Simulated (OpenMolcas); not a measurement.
**Pd⁴⁺ among point charges: CASSCF and CASPT2 levels and susceptibility**

How does a field of 5 point charges split the states of Pd⁴⁺, and what χT follows?

Program: OpenMolcas 26.06. Level of theory: state-averaged CASSCF and CASPT2, spin-orbit coupling by RASSI with atomic mean-field integrals. These are calculated values, not measurements, unless marked.

### 1 The atom as given

- Species: Pd⁴⁺ (palladium, Z = 46, 42 electrons)
- Basis: ANO-RCC-VTZP [7s6p4d2f1g], 68 functions
- Scalar Hamiltonian: DKH2, point nucleus
- Inactive shells: 1s 2s 2p 3s 3p 3d 4s 4p
- Active space: 6 electrons in 5 orbitals (4d)
- Some configurations of this space: 4d6
- Orbitals: optimised for each spin and parity, averaged over all roots

The outer shells:

4d6
```
4d [↑↓][↑ ][↑ ][↑ ][↑ ]
```

The ion sits among 5 point charges of -1.2 e arranged as a square pyramid (C4v), 2.15 Å from the ion, with the axial distance 2.085 Å.

Each step is its own input file, run in one work folder so that later steps find the files of earlier ones. Labels, J, g values, rates, χT and fits are worked out afterwards by a script from the matrices that RASSI stores.

### 2 Basis and integrals

File a.inp:

```
&GATEWAY
Coord
1

Pd 0.0 0.0 0.0
Basis=ANO-RCC-VTZP
Group=NoSym
NoMove
AngMom=0.0 0.0 0.0
AMFI
XField
5 Angstrom 0
2.150000 0.000000 0.000000 -1.200000
0.000000 2.150000 0.000000 -1.200000
-2.150000 0.000000 0.000000 -1.200000
0.000000 -2.150000 0.000000 -1.200000
0.000000 0.000000 2.085500 -1.200000
&SEWARD
```

The run is started by

```bash
$ OMP_NUM_THREADS=1 MOLCAS_MEM=1689 MOLCAS_PROJECT=a pymolcas a.inp > a.log
```

The log of the run:

```text
Basis set label: PD.ANO-RCC...7S6P4D2F1G.

      Electronic valence basis set:
      ------------------
      Associated Effective Charge  46.000000 au
      Associated Actual Charge     46.000000 au
      Nuclear Model: Point charge

      Shell  nPrim  nBasis  Cartesian Spherical Contaminant
         s      21       7        X
         p      18       6        X
         d      13       4                 X
         f       6       2                 X
         g       4       1                 X
                  Relativistic Douglas-Kroll-Hess integrals:
                    - DKH order of Hamiltonian: 2
                    - DKH order of Properties : 0
                  Atomic mean-field integrals
```

### 3 CASSCF: quintets, 5 roots

File a.inp:

```
&RASSCF
FileOrb=start.orb
Symmetry=1
Spin=5
nActEl=6 0 0
Inactive=18
Ras2=5
CIRoot=5 5 1
SDav=5
CIMx=300
Iter=120 100
PrWF=0.3
OrbListing=Nothing
MaxOrb=0
>>> COPY $Project.JobIph JOB001
```

start.orb holds the contracted functions of the basis, ordered by shell, or the orbitals of the step before.

The log of the run, cut to the lines that bear on the results:

```text
[...]
      Number of active orbitals                  5
[...]
      Spin quantum number                      2.0
[...]
      Active orbitals                            5
[...]
      Number of CSFs                             5
      Number of root(s) required                 5
[...]
      Convergence after  8 iterations
[...]
      Natural orbitals and occupation numbers for root  1
      sym 1:   1.000000   2.000000   1.000000   1.000000   1.000000
      Natural orbitals and occupation numbers for root  2
      sym 1:   1.000000   1.000000   1.000000   2.000000   1.000000
      Natural orbitals and occupation numbers for root  3
      sym 1:   2.000000   1.000000   1.000000   1.000000   1.000000
::    RASSCF root number  1 Total energy:  -5044.15103472
::    RASSCF root number  2 Total energy:  -5044.15103472
::    RASSCF root number  3 Total energy:  -5044.14786880
::    RASSCF root number  4 Total energy:  -5044.14032513
::    RASSCF root number  5 Total energy:  -5044.12923508
```

### 4 CASSCF: triplets, 45 roots

File a.inp:

```
&RASSCF
FileOrb=start.orb
Symmetry=1
Spin=3
nActEl=6 0 0
Inactive=18
Ras2=5
CIRoot=45 45 1
SDav=45
CIMx=300
Iter=120 100
PrWF=0.3
OrbListing=Nothing
MaxOrb=0
>>> COPY $Project.JobIph JOB002
```

The run is started by

```bash
$ OMP_NUM_THREADS=1 MOLCAS_MEM=1689 MOLCAS_PROJECT=a pymolcas a.inp > a.log
```

The log of the run, cut to the lines that bear on the results:

```text
[...]
      Number of active orbitals                  5
[...]
      Spin quantum number                      1.0
[...]
      Active orbitals                            5
[...]
      Number of CSFs                            45
      Number of root(s) required                45
[...]
      Convergence after  7 iterations
[...]
      Natural orbitals and occupation numbers for root  1
      sym 1:   0.972227   1.238613   1.603439   1.731534   0.454187
      Natural orbitals and occupation numbers for root  2
      sym 1:   1.603439   1.731534   0.972227   1.238613   0.454187
      Natural orbitals and occupation numbers for root  3
      sym 1:   1.374197   1.486088   1.065705   1.486088   0.587922
::    RASSCF root number  1 Total energy:  -5044.05832941
::    RASSCF root number  2 Total energy:  -5044.05832941
::    RASSCF root number  3 Total energy:  -5044.05344637
[...]
::    RASSCF root number 27 Total energy:  -5044.01839270
::    RASSCF root number 28 Total energy:  -5044.01781263
::    RASSCF root number 29 Total energy:  -5044.01781263
::    RASSCF root number 30 Total energy:  -5044.01715070
```

### 5 CASSCF: singlets, 50 roots

File a.inp:

```
&RASSCF
FileOrb=start.orb
Symmetry=1
Spin=1
nActEl=6 0 0
Inactive=18
Ras2=5
CIRoot=50 50 1
SDav=50
CIMx=300
Iter=120 100
PrWF=0.3
OrbListing=Nothing
MaxOrb=0
>>> COPY $Project.JobIph JOB003
```

The log of the run, cut to the lines that bear on the results:

```text
[...]
      Number of active orbitals                  5
[...]
      Spin quantum number                      0.0
[...]
      Active orbitals                            5
[...]
      Number of CSFs                            50
      Number of root(s) required                50
[...]
      Convergence after  7 iterations
[...]
      Natural orbitals and occupation numbers for root  1
      sym 1:   1.840751   1.813744   0.294574   1.840751   0.210180
      Natural orbitals and occupation numbers for root  2
      sym 1:   1.695790   1.790878   0.940551   1.189838   0.382944
      Natural orbitals and occupation numbers for root  3
      sym 1:   1.189838   1.695790   0.940551   1.790878   0.382944
::    RASSCF root number  1 Total energy:  -5044.01370312
::    RASSCF root number  2 Total energy:  -5044.01077721
::    RASSCF root number  3 Total energy:  -5044.01077721
[...]
::    RASSCF root number 27 Total energy:  -5043.95738097
::    RASSCF root number 28 Total energy:  -5043.94531841
::    RASSCF root number 29 Total energy:  -5043.93842342
::    RASSCF root number 30 Total energy:  -5043.93842342
```

### 6 RASSI: spin-orbit coupling between the states

File a.inp:

```
&RASSI
NrOfJobIphs=3 5 45 50
1 2 3 4 5
1 2 3 4 5 6 7 8 9 10 11 12 13 14 15 16 17 18 19 20 21 22 23 24 25 26 27
28 29 30 31 32 33 34 35 36 37 38 39 40 41 42 43 44 45
1 2 3 4 5 6 7 8 9 10 11 12 13 14 15 16 17 18 19 20 21 22 23 24 25 26 27
28 29 30 31 32 33 34 35 36 37 38 39 40 41 42 43 44 45 46 47 48 49 50
IphNames
JOB001
JOB002
JOB003
EJob
SpinOrbit
DIPRint=1.0
SOCoupling=1000.0
Subsets=2
Property=9
'ANGMOM' 1 'ANGMOM' 2 'ANGMOM' 3 'MLTPL  1' 1 'MLTPL  1' 2 'MLTPL  1' 3
'AMFI' 1 'AMFI' 2 'AMFI' 3
SOProperty=3
'ANGMOM' 1 'ANGMOM' 2 'ANGMOM' 3
```

The log of the run, cut to the lines that bear on the results:

```text
SPIN-FREE ENERGIES:
  (Shifted by EMIN (a.u.) =      -5044.1510347185)
 SF State       Relative EMIN(au)   Rel lowest level(eV)    D:o, cm**(-1)      L_eff
     1             0.0000000000        0.0000000000              0.0000         2.0
     2             0.0000000000        0.0000000000              0.0000         2.0
     3             0.0031659165        0.0861489775            694.8384         2.0
     4             0.0107095925        0.2914228587           2350.4839         2.0
     5             0.0217996405        0.5931984381           4784.4681         2.0
     6             0.0927053115        2.5226400371          20346.4641         4.7
     7             0.0927053115        2.5226400371          20346.4641         4.7
     8             0.0975883498        2.6555142790          21418.1671         4.7
     9             0.0977185776        2.6590579594          21446.7488         4.8
    10             0.0992238135        2.7000175149          21777.1099         4.9
[...]
Eigenvalues of complex Hamiltonian:
   -----------------------------------
  (Shifted by EMIN (a.u.) =      -5044.1510347185)
 SO State       Relative EMIN(au)   Rel lowest level(eV)    D:o, cm**(-1)     J-value
     1            -0.0087230720        0.0000000000              0.0000         4.0
     2            -0.0086470724        0.0020680534             16.6800         3.8
     3            -0.0086470724        0.0020680534             16.6800         3.8
     4            -0.0084307844        0.0079535500             64.1497         3.5
     5            -0.0080390960        0.0186119355            150.1154         3.4
     6            -0.0070988470        0.0441974135            356.4762         2.6
     7            -0.0070988470        0.0441974135            356.4762         2.6
     8            -0.0001759971        0.2325777568           1875.8661         2.9
     9             0.0005741503        0.2529903080           2040.5044         2.6
    10             0.0005741503        0.2529903080           2040.5044         2.6
    11             0.0037835522        0.3403225824           2744.8867         2.0
[...]
```

Time for these steps: 21 s (1 thread of Intel Xeon 6975P-C (Granite Rapids), shared host).

Spin-free states:

```tsv
state	degeneracy	E (cm-1)	free-ion L (%)
quintet	2	0	D (100)
quintet	1	695	D (100)
quintet	1	2350	D (100)
quintet	1	4784	D (100)
triplet	2	20346	H (84)
triplet	1	21418	H (79)
triplet	1	21447	H (89)
triplet	2	21777	H (89)
triplet	1	21860	H (67)
triplet	2	22378	H (75)
triplet	1	22526	H (95)
triplet	1	22874	H (84)
triplet	2	24448	P (58)
triplet	1	24722	F (59)
triplet	1	25478	P (83)
triplet	2	25540	F (47)
triplet	1	25735	F (82)
triplet	2	26282	F (79)
triplet	1	26606	F (68)
triplet	2	27461	G (78)
triplet	1	27588	G (62)
triplet	1	27667	G (99)
triplet	1	28975	G (69)
triplet	1	29112	G (92)
```

With spin-orbit coupling:

```json
{"E (cm-1)": "0.0", "Degeneracy": "1", "2S+1": "5", "g": ""}
{"E (cm-1)": "16.7", "Degeneracy": "2", "2S+1": "5", "g": "0.00 0.00 2.89"}
{"E (cm-1)": "64.1", "Degeneracy": "1", "2S+1": "5", "g": ""}
{"E (cm-1)": "150.1", "Degeneracy": "1", "2S+1": "5", "g": ""}
{"E (cm-1)": "356.5", "Degeneracy": "2", "2S+1": "5", "g": "0.00 0.00 9.63"}
{"E (cm-1)": "1876", "Degeneracy": "1", "2S+1": "5", "g": ""}
{"E (cm-1)": "2041", "Degeneracy": "2", "2S+1": "5", "g": "0.00 0.00 4.39"}
{"E (cm-1)": "2745", "Degeneracy": "1", "2S+1": "5", "g": ""}
{"E (cm-1)": "2756", "Degeneracy": "1", "2S+1": "5", "g": ""}
{"E (cm-1)": "2813", "Degeneracy": "1", "2S+1": "5", "g": ""}
{"E (cm-1)": "2823", "Degeneracy": "1", "2S+1": "5", "g": ""}
{"E (cm-1)": "3560", "Degeneracy": "2", "2S+1": "5", "g": "0.00 0.00 2.55"}
{"E (cm-1)": "3747", "Degeneracy": "1", "2S+1": "5", "g": ""}
{"E (cm-1)": "3951", "Degeneracy": "2", "2S+1": "5", "g": "0.00 0.00 4.65"}
{"E (cm-1)": "4281", "Degeneracy": "1", "2S+1": "5", "g": ""}
{"E (cm-1)": "6517", "Degeneracy": "1", "2S+1": "5", "g": ""}
{"E (cm-1)": "6741", "Degeneracy": "2", "2S+1": "5", "g": "0.00 0.00 1.52"}
{"E (cm-1)": "7209", "Degeneracy": "1", "2S+1": "5", "g": ""}
{"E (cm-1)": "7214", "Degeneracy": "1", "2S+1": "5", "g": ""}
{"E (cm-1)": "20469", "Degeneracy": "1", "2S+1": "3", "g": ""}
{"E (cm-1)": "20690", "Degeneracy": "1", "2S+1": "3", "g": ""}
{"E (cm-1)": "20752", "Degeneracy": "2", "2S+1": "3", "g": "0.00 0.00 2.27"}
{"E (cm-1)": "20901", "Degeneracy": "1", "2S+1": "3", "g": ""}
{"E (cm-1)": "21666", "Degeneracy": "1", "2S+1": "3", "g": ""}
```

The table of states holds 24 of 76 computed; the rest, higher up, is left out. Principal g values are given for doublets only; a zero marks a field direction without first-order Zeeman splitting.

Powder χT (cm³ K/mol): 0.91 at 2 K, 2.22 at 5 K, 3.61 at 10 K, 4.42 at 20 K, 4.89 at 50 K, 5.11 at 100 K, 5.20 at 150 K, 5.26 at 200 K, 5.28 at 250 K, 5.30 at 300 K.

(Continued in part 2 of 2.)
